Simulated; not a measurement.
# BaTa3O2: from a guess to a relaxed structure, part 3 of 3

Where does this trial cell of BaTa3O2 go when cell and atoms are let free?

DFT PBE, scalar-relativistic, plane waves, PAW. Earlier steps stand in the parts before.

## 7. Full relaxation

The end of the coarse run is made exact in the group found at a tolerance of 0.06 Å and reduced to its primitive cell.

input.yaml reads:

```yaml
crystal:
  lattice:
    - [2.9339703536, -6.514710555, 0.0]
    - [2.9339703536, 6.514710555, 0.0]
    - [0.0, 0.0, 2.8790052251]
  atoms:
    - { symbol: Ba, position: [0.5, 0.5, 0.0] }
    - { symbol: Ta, position: [0.1925992736, 0.8074007264, 0.0] }
    - { symbol: Ta, position: [0.8074007264, 0.1925992736, 0.0] }
    - { symbol: Ta, position: [0.0, 0.0, 0.5] }
    - { symbol: O, position: [0.0, 0.5, 0.5] }
    - { symbol: O, position: [0.5, 0.0, 0.5] }
basis:
  ecutwfc: 420
kpoints:
  mp_grid: { grid: [8, 8, 14] }
hamiltonian:
  xc: pbe
scf:
  occupations: { method: gaussian, width: 0.1 }
output:
  forces: true
  stress: true
  eigenvalues: true
  write_density: true
  write_potential: true
  elf: true
  volumetric_format: npy
relax:
  adjacent_minimum: "off"
  f_tol: 0.01
  max_steps: 80
  cell: { stress_tol: 0.05 }
```

Started as:

```
$ dft run input.yaml --threads 1 --pin off --max-ram 2560MiB --backend cpu --events-out ev --progress --plain --runs-dir out
```

The log of the run:

```text
Warning: RAYON_NUM_THREADS=1 ignored (pool sized by the plan → 1); use --threads N
Engine: dft, x86_64-unknown-linux-gnu
Pseudopotentials: kind: paw
Pseudopotential: Ba, paw, valence charge 10, recommended cutoff 420 eV (normal), Ba.paw
Pseudopotential: Ta, paw, valence charge 13, recommended cutoff 420 eV (normal), Ta.paw
Pseudopotential: O, paw, valence charge 6, recommended cutoff 420 eV (normal), O.paw
Functional definition: PBE
  parameter kappa = 0.804
  parameter beta = 0.06672455060314922
  exchange = pbe_x(kappa = kappa, mu = beta*pi^2/3)
  correlation = pbe_c(beta = beta)
Crystal: 6 atoms, lattice volume = 110.058 Å³
Basis set: ecut = 420 eV, 2129 PW (Γ), exchange–correlation on 96×96×40 points (8 copies of the dense FFT grid, shifted against one another)
Bands: 37, of which v1, the nominal top of the filled ones, is band 31 counted from 1 (30 counted from 0)
Symmetry: 8 space group operations
Space group: Cmmm (ITA 65), of the structure as read, at distance tolerance 4.8e-5 Å
k-points: 168 of 896
Non-local potential: Ba, projectors of the file, l = 0: 3, l = 1: 2, l = 2: 2, l = 3: 2
Non-local potential: Ta, projectors of the file, l = 0: 3, l = 1: 2, l = 2: 2, l = 3: 1
Non-local potential: O, projectors of the file, l = 0: 2, l = 1: 2, l = 2: 1
PAW form: soft (Blöchl's): semilocal exchange-correlation on the pseudo side does not see the compensation charge
PAW one-centre angular grid: Ba, 194 points (default); XC on 64 Gauss nodes
PAW one-centre angular grid: Ta, 590 points (default); XC on 64 Gauss nodes
PAW one-centre angular grid: O, 110 points (default); XC on 64 Gauss nodes
Initial density: superposition of atomic densities (neutral atoms: chi_scale 0, normalization atom), corrected by the library's trained network
Initial wavefunctions: pseudopotential atomic-orbital guess
Functional: x = pbe(κ = 0.804, μ = 0.2195149727645171), c = pbe(β = 0.06672455060314922)
SCF iter   1: F=—  HF=-36880.024905 eV  |F-HF|=—  |Δ(HF+E_count)|=         —  Δρ=1.79e-2  dr2=1.70e0  ethr=1.77e-3  ⟨swp⟩=7.1  Hψ=28981  notcnv=0
preconditioner: auto → Kerker (q_TF=auto, 2.473 Å⁻¹)  [metal: Δε(μ)=0.004 eV  Ē_g=8.911 eV  σ=0.100 eV  W_gap=0.02  n_scr=24 (ndim 8)  ℏωp=20.9 eV  f_vac=0.000  D(μ)=4.22/eV (n_scr^D=32)]
SCF iter   2: F=—  HF=-36879.896268 eV  |F-HF|=—  |Δ(HF+E_count)|=   1.29e-1  Δρ=9.20e-3  dr2=4.62e-1  ethr=1.77e-3  ⟨swp⟩=1.7  Hψ=7750  notcnv=0  defer=40
SCF iter   3: F=—  HF=-36879.844964 eV  |F-HF|=—  |Δ(HF+E_count)|=   5.13e-2  Δρ=2.00e-3  dr2=9.03e-3  ethr=7.57e-4  ⟨swp⟩=2.2  Hψ=7775  notcnv=0  defer=128
SCF iter   4: F=—  HF=-36879.843955 eV  |F-HF|=—  |Δ(HF+E_count)|=   1.01e-3  Δρ=5.59e-4  dr2=9.31e-4  ethr=1.48e-5  ⟨swp⟩=2.1  Hψ=12334  notcnv=0  defer=208
SCF iter   5: F=—  HF=-36879.843977 eV  |F-HF|=—  |Δ(HF+E_count)|=   2.22e-5  Δρ=1.92e-4  dr2=6.11e-5  ethr=1.53e-6  ⟨swp⟩=2.0  Hψ=9249  notcnv=0  defer=208
SCF iter   6: F=—  HF=-36879.843909 eV  |F-HF|=—  |Δ(HF+E_count)|=   6.80e-5  Δρ=7.78e-5  dr2=7.33e-6  ethr=1.00e-7  ⟨swp⟩=2.0  Hψ=9635  notcnv=0  defer=214
SCF iter   7: F=—  HF=-36879.843911 eV  |F-HF|=—  |Δ(HF+E_count)|=   1.97e-6  Δρ=3.69e-5  dr2=1.74e-6  ethr=1.20e-8  ⟨swp⟩=2.0  Hψ=10342  notcnv=0  defer=214
SCF iter   8: F=—  HF=-36879.843911 eV  |F-HF|=—  |Δ(HF+E_count)|=   1.19e-7  Δρ=7.80e-6  dr2=1.19e-7  ethr=2.86e-9  ⟨swp⟩=2.0  Hψ=9263  notcnv=0  defer=214
SCF iter   9: F=-36879.843911 eV  HF=-36879.843911 eV  |F-HF|=2.04e-10  |Δ(HF+E_count)|=   2.18e-8  Δρ=1.78e-6  dr2=5.50e-9  ethr=1.64e-10  ⟨swp⟩=15.2  Hψ=51554  notcnv=0
SCF 1 converged in 9 iterations: F = -36879.843911 eV  dr2 = 5.50e-9
relax step   1: F+E_penalty+E_count = -36879.84391147 eV  Δ(F+E_penalty+E_count) = +0.000e0 eV  max|allowed force component| = 2.386e-2 eV/Å  Δτ_max = 0.0000 Å  P = +0.045 GPa  Ω = 110.058 Å³  (9 SCF iters, dr2 threshold 1.00e-7 eV, accepted)
Crystal: 6 atoms, lattice volume = 110.178 Å³
Basis set: ecut = 420 eV, 2137 PW (Γ), exchange–correlation on 96×96×40 points (8 copies of the dense FFT grid, shifted against one another)
Initial density: handed on by an earlier stage of this run
Initial wavefunctions: those handed on with the density
iter 1 solved again at ethr=3.32e-6 eV; its pass at ethr=3.10e-3 eV (dr2=2.03e-3 eV) is discarded
SCF iter   1: F=—  HF=-36879.845531 eV  |F-HF|=—  |Δ(HF+E_count)|=         —  Δρ=1.27e-3  dr2=2.33e-3  ethr=3.32e-6  ⟨swp⟩=2.7  Hψ=34443  notcnv=0
preconditioner: auto → Kerker (q_TF=auto, 2.472 Å⁻¹)  [metal: Δε(μ)=0.007 eV  Ē_g=8.878 eV  σ=0.100 eV  W_gap=0.04  n_scr=32 (ndim 8)  ℏωp=20.9 eV  f_vac=0.000  D(μ)=3.88/eV (n_scr^D=32)]
SCF iter   2: F=—  HF=-36879.845064 eV  |F-HF|=—  |Δ(HF+E_count)|=   4.67e-4  Δρ=7.08e-4  dr2=7.81e-4  ethr=3.32e-6  ⟨swp⟩=1.6  Hψ=6581  notcnv=0
SCF iter   3: F=—  HF=-36879.844853 eV  |F-HF|=—  |Δ(HF+E_count)|=   2.11e-4  Δρ=2.77e-4  dr2=2.27e-4  ethr=1.28e-6  ⟨swp⟩=2.1  Hψ=9539  notcnv=0
SCF iter   4: F=—  HF=-36879.844748 eV  |F-HF|=—  |Δ(HF+E_count)|=   1.06e-4  Δρ=8.24e-5  dr2=1.06e-5  ethr=3.73e-7  ⟨swp⟩=2.0  Hψ=8328  notcnv=0
SCF iter   5: F=-36879.844748 eV  HF=-36879.844748 eV  |F-HF|=1.69e-7  |Δ(HF+E_count)|=   1.86e-7  Δρ=2.00e-5  dr2=5.46e-7  ethr=9.84e-10  ⟨swp⟩=11.0  Hψ=61268  notcnv=0
SCF 2 converged in 5 iterations: F = -36879.844748 eV  dr2 = 5.46e-7
  Residual-converged pass: ⟨swp⟩=1.0  Hψ=6890  notcnv=0  max |occ|·‖R‖ = 7.1e-9 eV (tolerance 1.0e-8 eV)  dr2=5.46e-7  dr2_onsite=1.94e-8  max |Δocc| = 4.2e-11
relax step   2: F+E_penalty+E_count = -36879.84474753 eV  Δ(F+E_penalty+E_count) = -8.361e-4 eV  max|allowed force component| = 2.343e-2 eV/Å  Δτ_max = 0.0010 Å  P = -0.360 GPa  Ω = 110.178 Å³  energy of the carried Pulay correction = -1.836e-4 eV  (5 SCF iters, dr2 threshold 6.00e-7 eV, accepted)
Crystal: 6 atoms, lattice volume = 109.905 Å³
iter 1 solved again at ethr=1.03e-5 eV; its pass at ethr=3.10e-3 eV (dr2=6.28e-3 eV) is discarded
SCF iter   1: F=—  HF=-36879.846427 eV  |F-HF|=—  |Δ(HF+E_count)|=         —  Δρ=1.02e-3  dr2=6.37e-3  ethr=1.03e-5  ⟨swp⟩=1.0  Hψ=25171  notcnv=0
preconditioner: auto → Kerker (q_TF=auto, 2.473 Å⁻¹)  [metal: Δε(μ)=0.007 eV  Ē_g=8.931 eV  σ=0.100 eV  W_gap=0.04  n_scr=24 (ndim 8)  ℏωp=20.9 eV  f_vac=0.000  D(μ)=3.80/eV (n_scr^D=32)]
SCF iter   2: F=—  HF=-36879.845931 eV  |F-HF|=—  |Δ(HF+E_count)|=   4.96e-4  Δρ=3.83e-4  dr2=3.33e-4  ethr=1.03e-5  ⟨swp⟩=2.0  Hψ=6935  notcnv=0
SCF iter   3: F=—  HF=-36879.845792 eV  |F-HF|=—  |Δ(HF+E_count)|=   1.39e-4  Δρ=2.17e-4  dr2=2.02e-4  ethr=5.46e-7  ⟨swp⟩=1.9  Hψ=8946  notcnv=0
SCF iter   4: F=—  HF=-36879.845748 eV  |F-HF|=—  |Δ(HF+E_count)|=   4.42e-5  Δρ=5.78e-5  dr2=5.99e-6  ethr=3.30e-7  ⟨swp⟩=2.1  Hψ=9492  notcnv=0
SCF iter   5: F=—  HF=-36879.845748 eV  |F-HF|=—  |Δ(HF+E_count)|=   3.72e-8  Δρ=5.97e-5  dr2=3.45e-6  ethr=9.84e-10  ⟨swp⟩=13.7  Hψ=65188  notcnv=0
SCF iter   6: F=-36879.845747 eV  HF=-36879.845747 eV  |F-HF|=9.17e-10  |Δ(HF+E_count)|=   6.11e-7  Δρ=1.06e-5  dr2=1.33e-7  ethr=9.84e-10  ⟨swp⟩=7.8  Hψ=47225  notcnv=0
SCF 3 converged in 6 iterations: F = -36879.845747 eV  dr2 = 1.33e-7
relax step   3: F+E_penalty+E_count = -36879.84574748 eV  Δ(F+E_penalty+E_count) = -1.000e-3 eV  max|allowed force component| = 7.588e-3 eV/Å  Δτ_max = 0.0026 Å  P = +0.077 GPa  Ω = 109.905 Å³  energy of the carried Pulay correction = +2.361e-4 eV  (6 SCF iters, dr2 threshold 6.00e-7 eV, accepted)
Crystal: 6 atoms, lattice volume = 109.993 Å³
iter 1 solved again at ethr=9.19e-7 eV; its pass at ethr=3.10e-3 eV (dr2=5.61e-4 eV) is discarded
SCF iter   1: F=—  HF=-36879.845762 eV  |F-HF|=—  |Δ(HF+E_count)|=         —  Δρ=3.09e-4  dr2=5.63e-4  ethr=9.19e-7  ⟨swp⟩=1.2  Hψ=25234  notcnv=0
preconditioner: auto → Kerker (q_TF=auto, 2.473 Å⁻¹)  [metal: Δε(μ)=0.011 eV  Ē_g=8.905 eV  σ=0.100 eV  W_gap=0.06  n_scr=24 (ndim 8)  ℏωp=20.9 eV  f_vac=0.000  D(μ)=3.77/eV (n_scr^D=32)]
SCF iter   2: F=—  HF=-36879.845722 eV  |F-HF|=—  |Δ(HF+E_count)|=   3.96e-5  Δρ=1.00e-4  dr2=1.52e-5  ethr=9.19e-7  ⟨swp⟩=2.0  Hψ=6998  notcnv=0
SCF iter   3: F=—  HF=-36879.845636 eV  |F-HF|=—  |Δ(HF+E_count)|=   8.60e-5  Δρ=5.38e-5  dr2=1.04e-5  ethr=2.49e-8  ⟨swp⟩=2.0  Hψ=11009  notcnv=0
SCF iter   4: F=—  HF=-36879.845634 eV  |F-HF|=—  |Δ(HF+E_count)|=   2.39e-6  Δρ=1.17e-5  dr2=2.90e-7  ethr=1.70e-8  ⟨swp⟩=2.0  Hψ=8054  notcnv=0
SCF iter   5: F=—  HF=-36879.845634 eV  |F-HF|=—  |Δ(HF+E_count)|=   2.18e-9  Δρ=8.83e-6  dr2=8.44e-8  ethr=4.88e-11  ⟨swp⟩=11.1  Hψ=52010  notcnv=0
SCF iter   6: F=-36879.845634 eV  HF=-36879.845634 eV  |F-HF|=4.44e-9  |Δ(HF+E_count)|=   9.94e-9  Δρ=3.19e-6  dr2=1.03e-8  ethr=4.88e-11  ⟨swp⟩=8.1  Hψ=41991  notcnv=0
SCF 4 converged in 6 iterations: F = -36879.845634 eV  dr2 = 1.03e-8
relax step   4: F+E_penalty+E_count = -36879.84563408 eV  Δ(F+E_penalty+E_count) = +1.134e-4 eV  max|allowed force component| = 2.884e-3 eV/Å  Δτ_max = 0.0005 Å  P = -0.012 GPa  Ω = 109.993 Å³  energy of the carried Pulay correction = +9.983e-5 eV  (6 SCF iters, dr2 threshold 2.98e-8 eV, accepted)
Initial wavefunctions: pseudopotential atomic-orbital guess (no wavefunctions were taken with the density)
iter 1 solved again at ethr=9.89e-7 eV; its pass at ethr=3.10e-3 eV (dr2=6.03e-4 eV) is discarded
SCF iter   1: F=—  HF=-36879.845612 eV  |F-HF|=—  |Δ(HF+E_count)|=         —  Δρ=4.40e-5  dr2=1.26e-7  ethr=9.89e-7  ⟨swp⟩=3.1  Hψ=47430  notcnv=0
eigensolver tolerance schedule: the retry pair's looser diagonalisation over-reported the residual by 4783.44 of it (diagonalisation noise at an unbounded share of the residual, at the tolerance the schedule requests for it); recorded, not acted on — ethr = c·dr2/N_el stays at c = 1.0e-1
preconditioner: auto → Kerker (q_TF=auto, 2.473 Å⁻¹)  [metal: Δε(μ)=0.013 eV  Ē_g=8.904 eV  σ=0.100 eV  W_gap=0.07  n_scr=24 (ndim 8)  ℏωp=20.9 eV  f_vac=0.000  D(μ)=3.78/eV (n_scr^D=32)]
SCF iter   2: F=—  HF=-36879.845541 eV  |F-HF|=—  |Δ(HF+E_count)|=   7.11e-5  Δρ=2.27e-5  dr2=3.37e-8  ethr=2.07e-10  ⟨swp⟩=3.1  Hψ=14101  notcnv=0
SCF iter   3: F=—  HF=-36879.845543 eV  |F-HF|=—  |Δ(HF+E_count)|=   2.51e-6  Δρ=1.96e-6  dr2=2.59e-9  ethr=5.53e-11  ⟨swp⟩=2.0  Hψ=9749  notcnv=0
SCF iter   4: F=—  HF=-36879.845543 eV  |F-HF|=—  |Δ(HF+E_count)|=   5.21e-9  Δρ=7.09e-7  dr2=5.73e-10  ethr=4.25e-12  ⟨swp⟩=2.0  Hψ=10542  notcnv=0
SCF iter   5: F=—  HF=-36879.845543 eV  |F-HF|=—  |Δ(HF+E_count)|=  2.98e-10  Δρ=3.80e-7  dr2=1.91e-10  ethr=1.00e-12  ⟨swp⟩=2.0  Hψ=8206  notcnv=0
SCF iter   6: F=-36879.845543 eV  HF=-36879.845543 eV  |F-HF|=2.91e-11  |Δ(HF+E_count)|=  1.82e-10  Δρ=1.11e-7  dr2=2.12e-11  ethr=1.00e-12  ⟨swp⟩=6.2  Hψ=36571  notcnv=0
SCF 5 converged in 6 iterations: F = -36879.845543 eV  dr2 = 2.12e-11
relax step   5: F+E_penalty+E_count = -36879.84554347 eV  Δ(F+E_penalty+E_count) = +9.060e-5 eV  max|allowed force component| = 2.841e-3 eV/Å  Δτ_max = 0.0000 Å  P = -0.013 GPa  Ω = 109.993 Å³  stress off target by 3.48e-2 GPa  SCF on the basis re-selected at this cell (its energy is not comparable with the rows above)  (6 SCF iters)
basis re-selected at this cell: Δ(F+E_penalty+E_count) = +9.060e-5 eV, ΔP = -0.001 GPa vs the last step (what re-selecting the basis moved, of the pressure what is left beyond the Pulay correction that the steps carried, after the strain that the cell walked since its last selection, with what the two solves' SCF thresholds leave and, on support functions, any second-order correction that the steps lacked; it is no measure of the basis error at this ecutwfc). This SCF's stress stands 3.48e-2 GPa from its target on what of the cell is left free (relax.cell.stress_tol is 5.00e-2 GPa) and its largest allowed force component is 2.84e-3 eV/Å (relax.f_tol is 1.00e-2 eV/Å): within both
SCF converged after 6 iterations
Free energy (F): -36879.845543 eV
Harris-Foulkes:  -36879.845543 eV  (|F-HF|=2.91e-11)
Internal energy: -36879.826633 eV  (E = F + TS)
E sigma→0 (E₀):  -36879.836088 eV
Entropy (-TS):   -0.018910 eV (-3.152 meV/atom)
Fermi energy:    14.380840 eV
--- Per-component energies (eV) ---
  E_band       = -477.762443
  E_kinetic    = 1617.851858
  E_local      = -3655.574878  (includes V_loc(G=0)·N_el)
  E_nonlocal   = 197.581110
  E_hartree    = 1371.315415
  E_xc         = -970.221151
  E_vxc        = -935.427227  (∫ρ·V_xc dr)
  E_paw        = -30731.355471  (= ΣΔE_a)
  E_vpaw       = -444.829482  (= ΣTr[D̂ρ^β])
  E_aug_tail   = 0.005220  (compensation charges beyond the density's cutoff)
  E_ewald      = -4709.428737
  E_smearing   = -0.018910  (= −TS)
  E_closure    = 0.000000  (closes the sum)
  Σ components = -36879.845543   (vs F -36879.845543, Δ=0.00e0)
--- Forces (eV/Å), atoms counted from 1 ---
  atom   1  Ba    -0.00000000    -0.00000000     0.00000000
  atom   2  Ta     0.00000000     0.00284120     0.00000000
  atom   3  Ta    -0.00000000    -0.00284120     0.00000000
  atom   4  Ta     0.00000000    -0.00000000     0.00000000
  atom   5  O      0.00000000     0.00000000     0.00000000
  atom   6  O     -0.00000000    -0.00000000     0.00000000
  max |Σ_I F_I| component: 4.34e-19 eV/Å
--- Stress (GPa, compression-positive) ---
       -0.034793      -0.000000       0.000000
       -0.000000      -0.014855      -0.000000
        0.000000      -0.000000       0.011359
  P = ⅓ Tr σ = -0.0128 GPa (-0.128 kbar)
--- Band table (eV; the first three rows and the last of 168) ---
  k-point 0: bands = ["-54.4940", "-54.4840", "-52.8334", "-21.4349", "-21.1699", "-20.8918", "-20.8819", "-20.6063", "-20.5678", "-19.5328", "-19.2197", "-18.9656", "-14.0769", "-6.6369", "-5.7789", "0.6874", "0.8051", "3.9756", "5.3466", "7.7228", "7.8512", "8.7469", "8.7864", "8.9026", "9.2019", "11.0686", "12.0282", "12.9748", "13.4537", "14.0149", "14.7416", "15.3394", "15.5017", "15.6139", "15.9324", "16.3995", "16.4066"]
  k-point 1: bands = ["-54.4917", "-54.4817", "-52.8312", "-21.4267", "-21.1647", "-20.8844", "-20.8790", "-20.6492", "-20.6102", "-19.5287", "-19.2171", "-19.0026", "-14.0262", "-6.5914", "-5.7978", "0.7330", "0.8472", "3.5562", "5.4710", "7.7454", "7.7795", "8.5816", "8.6387", "8.7909", "9.4383", "11.2602", "12.1232", "13.1726", "13.5933", "13.8708", "14.6157", "15.2457", "15.7527", "15.7620", "15.9562", "16.4785", "16.5934"]
  k-point 2: bands = ["-54.4853", "-54.4754", "-52.8250", "-21.4036", "-21.1501", "-20.8751", "-20.8636", "-20.7639", "-20.7266", "-19.5170", "-19.2106", "-19.1048", "-13.8795", "-6.4647", "-5.8512", "0.8641", "0.9678", "2.5242", "5.8110", "7.5989", "7.8115", "7.9822", "8.2583", "8.9138", "9.8902", "11.7696", "12.3891", "13.5031", "13.6402", "13.9426", "14.3842", "14.9969", "15.5522", "16.0709", "16.3748", "16.4609", "16.6521"]
  k-point 167: bands = ["-54.4473", "-54.4381", "-52.7889", "-21.4598", "-21.3431", "-21.2651", "-21.0633", "-20.7774", "-20.7751", "-19.6535", "-19.4485", "-19.1898", "-12.8388", "-6.1795", "-5.7388", "-1.8430", "1.7348", "1.7769", "5.7989", "6.5174", "6.9087", "7.0003", "8.7379", "9.7855", "11.9692", "12.7969", "13.1276", "13.4882", "13.7499", "13.7778", "14.3704", "14.4289", "14.4989", "15.2212", "15.5158", "16.4582", "17.4055"]
--- Relaxed structure (4 steps of the walk, 4 accepted, 1 SCFs on fresh bases) ---
  F+E_penalty+E_count = -36879.84554347 eV   max|allowed force component| = 2.841e-3 eV/Å   (the final SCF, on the basis selected at the relaxed cell)
  cell:  # Å, volume = 109.9934 Å³
    - [2.918198421819385, -6.52841092281659, 0.0]
    - [2.918198421819385, 6.52841092281659, 0.0]
    - [0.0, 0.0, 2.8867844842290578]
  atoms:
    - { symbol: Ba, position: [0.5, 0.5, 0.0] }
    - { symbol: Ta, position: [0.19251565395783582, 0.8074843460421641, 0.0] }
    - { symbol: Ta, position: [0.8074843460421641, 0.19251565395783582, 0.0] }
    - { symbol: Ta, position: [2.773728173421761e-21, -2.7737281734217994e-21, 0.5] }
    - { symbol: O, position: [-5.551115123125783e-17, 0.5, 0.5] }
    - { symbol: O, position: [0.5, -5.551115123125783e-17, 0.5] }
```

Wall time 9.7 min (1 thread of Intel Xeon at 2.50GHz (Skylake/Cascade Lake), shared host); peak memory 0.8 GiB.

The steps of the relaxation:

| step | E - E(step 1) (eV/cell) | largest force component (eV/Å) | pressure (GPa) | volume (Å³) |
| --- | --- | --- | --- | --- |
| 1 | 0.0000 | 0.0239 | 0.04 | 110.06 |
| 2 | -0.0008 | 0.0234 | -0.36 | 110.18 |
| 3 | -0.0018 | 0.0076 | 0.08 | 109.90 |
| 4 | -0.0017 | 0.0029 | -0.01 | 109.99 |
| 5 | -0.0016 | 0.0028 | -0.01 | 109.99 |

Step 1 is the start. Step 5 repeats the geometry before it on a plane-wave basis chosen anew for that cell, so its energy need not be comparable with the rows above.

Lengths and angles in the start's conventional setting:

|  | before | after | change |
| --- | --- | --- | --- |
| a (Å) | 5.868 | 5.836 | -0.5 % |
| b (Å) | 13.029 | 13.057 | +0.2 % |
| c (Å) | 2.879 | 2.887 | +0.3 % |
| volume (Å³/atom) | 18.34 | 18.33 | -0.1 % |
| shortest distance (Å) | 2.187 | 2.185 | -0.1 % |
| space group (0.01 Å) | Cmmm | Cmmm | same |

The run keeps the 8 symmetry operations of the start, so it could not have lowered the symmetry.

Axes a, b and c in the maps are those of this run's conventional cell (a, b, c = 5.836, 13.057, 2.887 Å).

Density in a lattice plane of the grid's cell (edges 5.84 and 13.06 Å, at 0.000 of the third edge), which holds Ba and Ta.

Ten even steps from ' ' (0.05 e/Å³) to '@' (3.63 e/Å³):
```
        ::--::      
..                  
@@==              ==
@@@@              @@
**::    ::**::    ::
        @@@@@@      
        ==@@==      
          ..        
--::              ::
  --..          ..--
--::              ::
          ..        
        ==@@==      
        @@@@@@      
**::    ::**::    ::
@@@@              @@
@@==              ==
..                  
        ::--::      
      ..--  --..    
```
Columns run along the first of these edges and rows up along the second, over one cell in 10 and 20 even steps from the bottom left corner. Atoms in the plane (fractional): Ba at (0.00, 0.50), Ba at (0.50, 0.00), Ta at (0.00, 0.81), Ta at (0.50, 0.31), Ta at (0.00, 0.19), Ta at (0.50, 0.69).

ELF in the same plane.

Ten even steps from ' ' (0.03) to '@' (0.84):
```
++**==--@@%%@@--==**
==++**..::++::..**++
####....      ....##
  @@......--......@@
%%==    ==%%==    ==
--......@@  @@......
    ....######....  
++::..**++==++**..::
%%@@--==**++**==--@@
  ##**--==--==--**##
%%@@--==**++**==--@@
++::..**++==++**..::
    ....######....  
--......@@  @@......
%%==    ==%%==    ==
  @@......--......@@
####....      ....##
==++**..::++::..**++
++**==--@@%%@@--==**
--==--**##  ##**--==
```
Columns run along the first of these edges and rows up along the second, over one cell in 10 and 20 even steps from the bottom left corner. Atoms in the plane (fractional): Ba at (0.00, 0.50), Ba at (0.50, 0.00), Ta at (0.00, 0.81), Ta at (0.50, 0.31), Ta at (0.00, 0.19), Ta at (0.50, 0.69).

Both are smooth fields of the valence electrons: close to the nuclei they are not physical.

Maxima of ELF outside the ion cores: 0.83 in the shell around O, 0.6 Å from O; 0.77 between the atoms, 1.6 Å from Ta.

## 8. A further run, with the input changed

input.yaml reads:

```yaml
crystal:
  lattice:
    - [2.9181984218, -6.5284109228, 0.0]
    - [2.9181984218, 6.5284109228, 0.0]
    - [0.0, 0.0, 2.8867844842]
  atoms:
    - { symbol: Ba, position: [0.5, 0.5, 0.0] }
    - { symbol: Ta, position: [0.192515654, 0.807484346, 0.0] }
    - { symbol: Ta, position: [0.807484346, 0.192515654, 0.0] }
    - { symbol: Ta, position: [0.0, 0.0, 0.5] }
    - { symbol: O, position: [0.0, 0.5, 0.5] }
    - { symbol: O, position: [0.5, 0.0, 0.5] }
basis:
  ecutwfc: 420
kpoints:
  mp_grid: { grid: [8, 8, 14] }
hamiltonian:
  xc: pbe
scf:
  max_iter: 80
output:
  forces: true
  eigenvalues: true
  stress: true
```

Started as:

```
$ dft run input.yaml --threads 1 --pin off --max-ram 2560MiB --backend cpu --events-out ev --progress --plain --runs-dir out
```

The log of the run:

```text
Error: YAML parse error: `scf.occupations.method` is required: fixed only where the cell keeps a band gap throughout the run, explicit beside scf.occupations.values (under evaluate: without them), else a smearing such as fermi_dirac (scf.occupations.width is optional; its entry in the input reference gives the default)
```

Run time: 0.07 s. Hardware: 1 thread of Intel Xeon at 2.50GHz (Skylake/Cascade Lake), shared host; peak memory 0.027 GiB.

## 9. Reading the log

The run ended at the input check. The line that matters: «`scf.occupations.method` is required: fixed only where the cell keeps a band gap throughout the run, explicit beside scf.occupations.values (under evaluate: without them) ...»

Look at the input: scf.occupations.method is missing; scf.occupations.width is missing. A block that this kind of run needs isn't there.

Fix: set scf.occupations.method to gaussian and scf.occupations.width to 0.1.

## 10. What came out

What follows sums up all 3 parts. Changes of volume or cell count from the first structure of part 1.

| quantity | value |
| --- | --- |
| symmetry at the end (tolerance 0.05 Å) | space group Cmmm (No. 65) |
| conventional cell | a = 5.836 Å, b = 13.057 Å, c = 2.887 Å, α = 90.00°, β = 90.00°, γ = 90.00° |
| volume | 18.33 Å³/atom |
| energy over the elements (uncorrected; H, N, O, F and Cl as molecules) | -0.60 eV/atom |
| gap on the mesh | none (metal) |

In words: The space group Cmmm (No. 65) is kept, and the volume per atom grows by 14.4 % from the first guess. A negative formation energy is needed for stability but isn't enough; other structures and compounds were not set against it here. No finished test with a distortion of lower symmetry is shown, so the end may be a saddle point. Spin-orbit coupling is left out for Ta. A spin-polarised run here lost its starting moments, which speaks against magnetism, though one start doesn't rule it out. Other magnetic orders were not searched.
